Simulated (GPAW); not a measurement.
# Ti2O in GPAW: convergence with plane-wave cutoff (eV)

Input of the first run (plane-wave cutoff (eV) 300); the others differ in this setting and in those tied to it:

File run.py:

```python
from ase.dft.bandgap import bandgap
from ase.io import read, write
from ase.units import GPa
from gpaw import GPAW, PW

atoms = read('Ti2O.xyz')

calc = GPAW(mode=PW(300),
            xc='PBE',
            kpts={'size': (6, 6, 4), 'gamma': True},
            occupations={'name': 'fermi-dirac', 'width': 0.05},
            nbands=29,
            convergence={'density': 1e-05, 'energy': 1e-05},
            maxiter=100,
            txt='gpaw.txt')
atoms.calc = calc
energy = atoms.get_potential_energy()
forces = atoms.get_forces()
stress = atoms.get_stress()
calc.write('gs.gpw')
write('result.traj', atoms)
print(f'Energy: {energy:.6f} eV')
print('Forces (eV/A):')
print(forces.round(4))
print('Stress (GPa):', (stress / GPa).round(3))
print('Fermi level:', round(calc.get_fermi_level(), 4), 'eV')
print(f'Gap: {bandgap(calc)[0]:.4f} eV, direct: {bandgap(calc, direct=True)[0]:.4f} eV')
```

The input Ti2O.xyz:

```xyz
3
Lattice="2.9194000000 0.0000000000 0.0000000000 -1.4597000000 2.5282745638 0.0000000000 0.0000000000 0.0000000000 4.7130000000" Properties=species:S:1:pos:R:3 pbc="T T T"
Ti    -0.0000000001      1.6855163760      3.3992983800
Ti     1.4597000001      0.8427581878      1.3137016200
O      0.0000000000      0.0000000000      0.0000000000
```

Potentials or basis: GPAW PAW data sets (gpaw-data 1.2.1), pw.

Launch:

```sh
$ OMP_NUM_THREADS=1 python run.py
```

Hardware: 1 thread of Arm Neoverse V2, on a shared host.

Problem. The values tried are 300, 350, 400, 500, 600, 700, 800, 1000, 1200, loosest first. From which on does the largest force stay within 0.005 eV/Å of the tightest run that finished?

Solution. From 600 on.

```tsv
plane-wave cutoff (eV)	energy less the tightest run, at zero smearing (meV/atom)	pressure (GPa)	largest force (eV/Å)	SCF cycles	CPU time (s)	peak memory (GiB)
300	2549.70	-73.34	0.984	10	7	0.13
350	1343.95	-43.47	0.933	10	9	0.13
400	683.03	-20.50	0.889	10	9.8	0.14
500	183.93	2.74	1.003	10	12	0.15
600	56.90	9.40	0.990	10	18	0.16
700	17.41	11.71	0.994	10	20	0.17
800	5.15	12.60	0.993	10	19	0.18
1000	0.54	13.01	0.993	10	34	0.22
1200	0.00	13.05	0.993	10	40	0.24
```

Against the tightest run, the energy stays within 1 meV/atom from 1000 on; the pressure stays within 0.1 GPa from 1000 on. The tightest run that finished is the yardstick and may itself not be fully converged.

